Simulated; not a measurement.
# Zr2InN: densities and their differences, part 2 of 2

Aim: see in Zr2InN how the density differs from that of free atoms, which states sit where, how the density follows a moved atom, how the functional moves the density and where a hole goes. The geometry is as listed and is not relaxed.

DFT PBEsol, scalar-relativistic, plane waves, PAW. The steps go on from the part before.

## (6) The same cell with r2SCAN

input.yaml reads:

```yaml
crystal:
  lattice:
    - [3.2902127377, 0.0, 0.0]
    - [-1.6451063689, 2.8494078147, 0.0]
    - [0.0, 0.0, 14.93118155]
  atoms:
    - { symbol: Zr, position: [0.66666667, 0.33333333, 0.91616372] }
    - { symbol: Zr, position: [0.33333333, 0.66666667, 0.08383628] }
    - { symbol: Zr, position: [0.33333333, 0.66666667, 0.41616372] }
    - { symbol: Zr, position: [0.66666667, 0.33333333, 0.58383628] }
    - { symbol: In, position: [0.66666667, 0.33333333, 0.25] }
    - { symbol: In, position: [0.33333333, 0.66666667, 0.75] }
    - { symbol: "N", position: [0.0, 0.0, 0.0] }
    - { symbol: "N", position: [0.0, 0.0, 0.5] }
basis:
  ecutwfc: 500
  fft_grid_basis: typed
kpoints:
  mp_grid: { grid: [9, 9, 2] }
hamiltonian:
  xc: r2scan
scf:
  occupations: { method: gaussian, width: 0.05 }
output:
  forces: true
  stress: true
  eigenvalues: true
  bader: true
  write_density: true
  volumetric_format: npy
```

The run is started by

```
$ dft run input.yaml --threads 2 --pin off --max-ram 5120MiB --backend cpu --events-out ev --progress --plain --runs-dir out
```

Standard output:

```text
Warning: RAYON_NUM_THREADS=2 ignored (pool sized by the plan → 2); use --threads N
Engine: dft, aarch64-unknown-linux-gnu
Pseudopotentials: kind: paw
Pseudopotential: Zr, paw, valence charge 12, recommended cutoff 500 eV (meta_gga), Zr.paw
Pseudopotential: In, paw, valence charge 13, recommended cutoff 500 eV (meta_gga), In.paw
Pseudopotential: N, paw, valence charge 5, recommended cutoff 500 eV (meta_gga), N.paw
Functional definition: r2SCAN
  parameter k0 = 0.174
  parameter k1 = 0.065
  parameter a1 = 4.9479
  exchange = r2scan_x(k0 = k0, k1 = k1, a1 = a1)
  correlation = r2scan_c
Crystal: 8 atoms, lattice volume = 139.982 Å³
Basis set: ecut = 500 eV, 3481 PW (Γ), exchange–correlation on 96×96×480 points (64 copies of the dense FFT grid, shifted against one another)
Bands: 51, of which v1, the nominal top of the filled ones, is band 42 counted from 1 (41 counted from 0)
Symmetry: 24 space group operations
Space group: P63/mmc (ITA 194), of the structure as read, at distance tolerance 5.2e-5 Å
k-points: 24 of 162
Non-local potential: Zr, projectors of the file, l = 0: 3, l = 1: 2, l = 2: 2, l = 3: 2
Non-local potential: In, projectors of the file, l = 0: 2, l = 1: 2, l = 2: 2, l = 3: 2
Non-local potential: N, projectors of the file, l = 0: 2, l = 1: 2, l = 2: 1
PAW form: soft (Blöchl's): semilocal exchange-correlation on the pseudo side does not see the compensation charge
PAW frozen core: Zr, regenerated for the run's functional (the file was generated under x = pbe(κ = 0.804, μ = 0.2195149727645171), c = pbe(β = 0.06672455060314922))
PAW frozen core: In, regenerated for the run's functional (the file was generated under x = pbe(κ = 0.804, μ = 0.2195149727645171), c = pbe(β = 0.06672455060314922))
PAW frozen core: N, regenerated for the run's functional (the file was generated under x = pbe(κ = 0.804, μ = 0.2195149727645171), c = pbe(β = 0.06672455060314922))
PAW one-centre angular grid: Zr, 590 points (default); XC on 160 Gauss nodes
PAW one-centre angular grid: In, 590 points (default); XC on 289 of its mesh's 2783 points in the sphere
PAW one-centre angular grid: N, 302 points (default); XC on 160 Gauss nodes
Initial density: superposition of atomic densities (neutral atoms: chi_scale 0, normalization atom), corrected by the library's trained network
Initial wavefunctions: pseudopotential atomic-orbital guess
Functional: x = r2scan, c = r2scan; τ floored in thin density (d = 2e-4 eV/Å³)
SCF iter   1: F=—  HF=-28783.005776 eV  |F-HF|=—  |Δ(HF+E_count)|=         —  Δρ=9.58e-3  dr2=1.64e-1  dr2_τ=2.25e-1  ethr=1.77e-3  ⟨swp⟩=6.7  Hψ=4511  notcnv=0  defer=3
preconditioner: auto → Resta (q_TF=auto, 2.506 Å⁻¹)  ε∞=5.1  [insulator: Δε(μ)=0.078 eV  Ē_g=11.243 eV  σ=0.050 eV  W_gap=0.73  n_scr=40 (ndim 8)  ℏωp=22.6 eV  f_vac=0.000  D(μ)=3.16/eV (n_scr^D=8)  ε∞_Penn≈5.1]
SCF iter   2: F=—  HF=-28783.191812 eV  |F-HF|=—  |Δ(HF+E_count)|=   1.86e-1  Δρ=4.73e-3  dr2=2.31e-2  dr2_τ=2.56e-3  ethr=1.95e-4  ⟨swp⟩=2.7  Hψ=2519  notcnv=0  defer=73
SCF iter   3: F=—  HF=-28783.193086 eV  |F-HF|=—  |Δ(HF+E_count)|=   1.27e-3  Δρ=1.53e-3  dr2=1.71e-3  dr2_τ=1.76e-4  ethr=2.75e-5  ⟨swp⟩=2.4  Hψ=2271  notcnv=0  defer=49
automatic band count: iteration 3 solves 50 bands in place of 51: the levels show a gap, and the empty bands left out lie too high to hold charge; the band table lists the bands solved (type scf.n_extra_bands for more)
SCF iter   4: F=—  HF=-28783.193913 eV  |F-HF|=—  |Δ(HF+E_count)|=   8.26e-4  Δρ=6.40e-4  dr2=7.71e-4  dr2_τ=7.26e-5  ethr=2.04e-6  ⟨swp⟩=2.0  Hψ=1863  notcnv=0  defer=49
SCF iter   5: F=—  HF=-28783.193822 eV  |F-HF|=—  |Δ(HF+E_count)|=   9.06e-5  Δρ=1.76e-4  dr2=3.91e-5  dr2_τ=2.42e-6  ethr=9.18e-7  ⟨swp⟩=2.0  Hψ=1682  notcnv=0  defer=49
SCF iter   6: F=—  HF=-28783.193909 eV  |F-HF|=—  |Δ(HF+E_count)|=   8.73e-5  Δρ=6.90e-5  dr2=7.91e-6  dr2_τ=5.00e-7  ethr=4.65e-8  ⟨swp⟩=2.2  Hψ=2100  notcnv=0  defer=49
SCF iter   7: F=—  HF=-28783.193908 eV  |F-HF|=—  |Δ(HF+E_count)|=   9.00e-7  Δρ=1.33e-5  dr2=3.06e-7  dr2_τ=6.52e-9  ethr=9.42e-9  ⟨swp⟩=2.0  Hψ=1659  notcnv=0  defer=49
SCF iter   8: F=-28783.193908 eV  HF=-28783.193908 eV  |F-HF|=3.43e-9  |Δ(HF+E_count)|=   2.83e-8  Δρ=3.20e-6  dr2=1.47e-8  dr2_τ=5.81e-10  ethr=1.19e-10  ⟨swp⟩=9.4  Hψ=4422  notcnv=0
SCF 1 converged in 8 iterations: F = -28783.193908 eV  dr2 = 1.47e-8
SCF converged after 8 iterations
Free energy (F): -28783.193908 eV
Harris-Foulkes:  -28783.193908 eV  (|F-HF|=3.43e-9)
Internal energy: -28783.191858 eV  (E = F + TS)
E sigma→0 (E₀):  -28783.192883 eV
Entropy (-TS):   -0.002050 eV (-0.256 meV/atom)
Fermi energy:    14.678555 eV
--- Per-component energies (eV) ---
  E_band       = -323.928180
  E_kinetic    = 2084.626552
  E_local      = -4723.599208  (includes V_loc(G=0)·N_el)
  E_nonlocal   = 1136.538890
  E_hartree    = 1660.637881
  E_xc         = -1150.164890
  E_vxc        = -1235.599631  (∫ρ·V_xc dr)
  E_paw        = -20505.842304  (= ΣΔE_a)
  E_vpaw       = -981.832073  (= ΣTr[D̂ρ^β])
  E_aug_tail   = 0.000091  (compensation charges beyond the density's cutoff)
  E_vtau       = 74.661409  (kinetic-family band-sum trace: ∫τ·v_τ [+ j·A + Jᵃ·Aᵃ] dr)
  E_ewald      = -7286.601866
  E_core_change = 1.212996  (= ΣΔE_core)
  E_smearing   = -0.002050  (= −TS)
  E_closure    = -0.000000  (closes the sum)
  Σ components = -28783.193908   (vs F -28783.193908, Δ=0.00e0)
--- Forces (eV/Å), atoms counted from 1 ---
  atom   1  Zr     0.00000000    -0.00000000    -0.01738284
  atom   2  Zr     0.00000000     0.00000000     0.01738284
  atom   3  Zr     0.00000000     0.00000000    -0.01738284
  atom   4  Zr     0.00000000    -0.00000000     0.01738284
  atom   5  In    -0.00000000    -0.00000000     0.00000000
  atom   6  In     0.00000000     0.00000000     0.00000000
  atom   7  N      0.00000000    -0.00000000     0.00000000
  atom   8  N      0.00000000     0.00000000     0.00000000
  max |Σ_I F_I| component: 7.40e-17 eV/Å
--- Stress (GPa, compression-positive) ---
       -0.275838      -0.000000       0.000000
        0.000000      -0.275838       0.000000
        0.000000       0.000000      -0.046505
  P = ⅓ Tr σ = -0.1994 GPa (-1.994 kbar)
--- Band table (eV; the first three rows and the last of 24) ---
  k-point 0: bands = ["-36.2603", "-36.2602", "-36.1552", "-36.1550", "-14.1228", "-14.1163", "-13.3842", "-13.3763", "-13.2878", "-13.2878", "-13.2878", "-13.2878", "-13.2158", "-13.2158", "-13.2158", "-13.2158", "-1.5874", "-1.5717", "-0.3437", "-0.3437", "-0.3437", "-0.3437", "-0.3226", "-0.3166", "-0.0923", "-0.0923", "-0.0921", "-0.0921", "5.8111", "5.9945", "7.8439", "8.3725", "9.5491", "9.5491", "9.5585", "9.5585", "11.1004", "12.2090", "13.9843", "14.6917", "15.2259", "15.2259", "15.2441", "15.2441", "16.3018", "16.3995", "16.7765", "16.7765", "16.9235", "16.9235"]
  k-point 1: bands = ["-36.2602", "-36.2602", "-36.1551", "-36.1551", "-14.1196", "-14.1196", "-13.3802", "-13.3802", "-13.2878", "-13.2878", "-13.2878", "-13.2878", "-13.2158", "-13.2158", "-13.2158", "-13.2158", "-1.5796", "-1.5796", "-0.3437", "-0.3437", "-0.3437", "-0.3437", "-0.3195", "-0.3195", "-0.0922", "-0.0922", "-0.0922", "-0.0922", "5.8962", "5.8962", "8.0957", "8.0957", "9.5538", "9.5538", "9.5538", "9.5538", "11.6018", "11.6018", "14.4206", "14.4206", "15.2352", "15.2352", "15.2352", "15.2352", "16.3391", "16.3391", "16.8457", "16.8457", "16.8457", "16.8457"]
  k-point 2: bands = ["-36.2483", "-36.2481", "-36.1488", "-36.1486", "-14.0992", "-14.0937", "-13.4370", "-13.4320", "-13.3291", "-13.3267", "-13.3181", "-13.3179", "-13.2860", "-13.2854", "-13.2224", "-13.2223", "-1.5331", "-1.5242", "-0.3607", "-0.3604", "-0.3042", "-0.3041", "-0.2894", "-0.2853", "-0.1202", "-0.1166", "-0.0983", "-0.0982", "6.0582", "6.1735", "8.1112", "8.5646", "9.1887", "9.4193", "9.5856", "9.5933", "11.5814", "12.1961", "14.1577", "14.4417", "14.4497", "14.8753", "15.4562", "15.4835", "15.7508", "16.2630", "16.5569", "16.7596", "16.8359", "17.0406"]
  k-point 23: bands = ["-36.1182", "-36.1182", "-36.1182", "-36.1182", "-13.9785", "-13.9785", "-13.8539", "-13.8539", "-13.8531", "-13.8531", "-13.6159", "-13.6159", "-13.4209", "-13.4209", "-13.4209", "-13.4209", "-1.2857", "-1.2857", "-0.2525", "-0.2525", "-0.2448", "-0.2448", "-0.2278", "-0.2278", "-0.2042", "-0.2042", "-0.0802", "-0.0802", "8.9236", "8.9236", "8.9297", "8.9297", "9.7552", "9.7552", "11.1186", "11.1186", "12.4795", "12.4795", "12.9406", "12.9406", "13.4159", "13.4159", "14.6103", "14.6103", "15.2508", "15.2508", "16.4537", "16.4537", "17.4602", "17.4602"]
--- Bader charges: 8 sites ---
  site symbol  charge [e]  shift [e]
     0     Zr      1.4726     0.0004
     1     Zr      1.4726     0.0004
     2     Zr      1.4725     0.0004
     3     Zr      1.4726     0.0004
     4     In     -0.9625     0.0000
     5     In     -0.9625     0.0000
     6      N     -1.9826     0.0009
     7      N     -1.9826     0.0009
  estimated error of the sums over rays = 6.4e-4 e
```

Wall time 26 s (2 threads of Arm Neoverse V2, shared host); peak memory 0.78 GiB.

Density with r2SCAN less that of the base run, valid outside the PAW spheres.

The difference in a lattice plane of the grid's cell (edges 3.29 and 14.93 Å, at 0.333 of the third edge), which holds Zr and In.

Values in 10⁻³ e/Å³, 12 rows by 6 columns:
```
 -5.35  -3.97  -5.34  10.88 -84.75  10.94
  1   3.58   0.99  -3.75  -3.48  -3.75
 -6.30  -9.41  -6.28   1.88   5.36   1.87
  1   3.58   0.99  -3.75  -3.48  -3.75
 -5.35  -3.97  -5.34  10.88 -84.75  10.94
  1.54   8.03   1.52  -7.87  -5.81  -7.85
 -5.35  -4.55  -5.34   0.88   6.22   0.87
  1  -0.96   1.01   3.88   4.15   3.88
 -6.30   0.15  -6.32  18.42  76.47  18.30
  1  -0.96   1.01   3.88   4.15   3.88
 -5.35  -4.55  -5.34   0.88   6.22   0.87
  1.54   8.03   1.52  -7.87  -5.81  -7.85
```
Columns run along the first of these edges and rows up along the second, over one cell in 6 and 12 even steps from the bottom left corner. Atoms in the plane (fractional): Zr at (0.67, 0.92), Zr at (0.67, 0.58), In at (0.67, 0.25).

What differs between the two levels of theory?

- r2SCAN has more density at the edge of the N core regions (up to 0.03 e/Å³) and less 1.3 Å from a Zr nucleus (by 0.01 e/Å³).
- Bader charges are Zr +1.35, In −0.81 and N −1.88 e with PBEsol and Zr +1.47, In −0.96 and N −1.98 e with r2SCAN.

## (7) Removing 0.5 electron a cell

A uniform background keeps the cell neutral, and the atoms stay fixed.

input.yaml reads:

```yaml
crystal:
  lattice:
    - [3.2902127377, 0.0, 0.0]
    - [-1.6451063689, 2.8494078147, 0.0]
    - [0.0, 0.0, 14.93118155]
  atoms:
    - { symbol: Zr, position: [0.66666667, 0.33333333, 0.91616372] }
    - { symbol: Zr, position: [0.33333333, 0.66666667, 0.08383628] }
    - { symbol: Zr, position: [0.33333333, 0.66666667, 0.41616372] }
    - { symbol: Zr, position: [0.66666667, 0.33333333, 0.58383628] }
    - { symbol: In, position: [0.66666667, 0.33333333, 0.25] }
    - { symbol: In, position: [0.33333333, 0.66666667, 0.75] }
    - { symbol: "N", position: [0.0, 0.0, 0.0] }
    - { symbol: "N", position: [0.0, 0.0, 0.5] }
total_charge: 0.5
basis:
  ecutwfc: 500
  fft_grid_basis: typed
kpoints:
  mp_grid: { grid: [9, 9, 2] }
hamiltonian:
  xc: pbesol
scf:
  occupations: { method: gaussian, width: 0.05 }
output:
  forces: true
  stress: true
  eigenvalues: true
  bader: true
  write_density: true
  volumetric_format: npy
```

The run is started by

```
$ dft run input.yaml --threads 2 --pin off --max-ram 5120MiB --backend cpu --events-out ev --progress --plain --runs-dir out
```

Standard output (excerpt; [...] marks lines left out):

```text
Warning: RAYON_NUM_THREADS=2 ignored (pool sized by the plan → 2); use --threads N
[...]
Pseudopotentials: kind: paw
Pseudopotential: Zr, paw, valence charge 12, recommended cutoff 420 eV (normal), Zr.paw
Pseudopotential: In, paw, valence charge 13, recommended cutoff 420 eV (normal), In.paw
Pseudopotential: N, paw, valence charge 5, recommended cutoff 420 eV (normal), N.paw
Functional definition: PBEsol
[...]
Crystal: 8 atoms, lattice volume = 139.982 Å³
Basis set: ecut = 500 eV, 3481 PW (Γ), exchange–correlation on 48×48×240 points (8 copies of the dense FFT grid, shifted against one another)
Bands: 51, of which v1, the nominal top of the filled ones, is band 42 counted from 1 (41 counted from 0)
Symmetry: 24 space group operations
Space group: P63/mmc (ITA 194), of the structure as read, at distance tolerance 5.2e-5 Å
k-points: 24 of 162
[...]
  atom   2  Zr    -0.00000000     0.00000000    -0.44468398
  atom   3  Zr     0.00000000     0.00000000     0.44468398
  atom   4  Zr    -0.00000000    -0.00000000    -0.44468398
  atom   5  In    -0.00000000    -0.00000000     0.00000000
  atom   6  In     0.00000000     0.00000000     0.00000000
  atom   7  N      0.00000000    -0.00000000     0.00000000
  atom   8  N     -0.00000000     0.00000000     0.00000000
[...]
--- Stress (GPa, compression-positive) ---
       -0.230278       0.000000       0.000000
        0.000000      -0.230278       0.000000
        0.000000       0.000000      -2.154026
  P = ⅓ Tr σ = -0.8715 GPa (-8.715 kbar)
--- Band table (eV; the first three rows and the last of 24) ---
[...]
--- Bader charges: 8 sites ---
  site symbol  charge [e]  shift [e]
     0     Zr      1.4295     0.0005
     1     Zr      1.4295     0.0005
     2     Zr      1.4295     0.0005
     3     Zr      1.4295     0.0005
     4     In     -0.7444     0.0000
     5     In     -0.7445     0.0000
     6      N     -1.8645     0.0010
     7      N     -1.8645     0.0010
  estimated error of the sums over rays = 3.9e-4 e
```

Wall time 21 s (2 threads of Arm Neoverse V2, shared host); peak memory 0.56 GiB.

Change of density for each electron removed.

Density after less before, for each carrier, in a lattice plane of the grid's cell (edges 3.29 and 14.93 Å, at 0.333 of the third edge), which holds Zr and In.

Ten even steps from '0' (-36.47 × 10⁻³ per Å³) to '9' (-1.84 × 10⁻³ per Å³):
```
999737
777969
989607
888878
888888
888878
989607
777969
999737
999868
999999
767888
989989
888898
888979
888898
989989
767888
999999
999868
```
Columns run along the first of these edges and rows up along the second, over one cell in 6 and 20 even steps from the bottom left corner. Atoms in the plane (fractional): Zr at (0.67, 0.92), Zr at (0.67, 0.58), In at (0.67, 0.25).

Describe the change of density.

- In space (atomic cells sized by Bader volumes, not orbital character) the change of density that the hole brings, screening included, divides as Zr about 55 %, In about 35 % and N about 10 %; this need not match the band edge's orbital character.
- Outside the cores it is densest at the edge of the Zr core regions.
- There is almost no counter-flow of charge.

## (8) Outcome

This closing draws on all 2 parts.

```
                          quantity                                          value
                   gap on the mesh                                   none (metal)
                          pressure                                       -4.1 GPa
                     Bader charges                  Zr +1.35, In -0.81, N -1.88 e
     the states at the Fermi level                  Zr 4d (80 %) and In 5p (10 %)
stiffness against the shift of In6                                      2.2 eV/Å²
                       with r2SCAN  gap none (metal), -0.2 GPa, 26 s against 22 s
```

N–Zr (2.27 Å): Δρ is +0.02 e/Å³ at the midpoint: little charge gathers at the midpoint. In–Zr (3.12 Å): Δρ is +0.02 e/Å³ at the midpoint. r2SCAN has more density at the edge of the N core regions (up to 0.03 e/Å³) and less 1.3 Å from a Zr nucleus (by 0.01 e/Å³). In space (atomic cells sized by Bader volumes, not orbital character) the change of density that the hole brings, screening included, divides as Zr about 55 %, In about 35 % and N about 10 %; this need not match the band edge's orbital character.
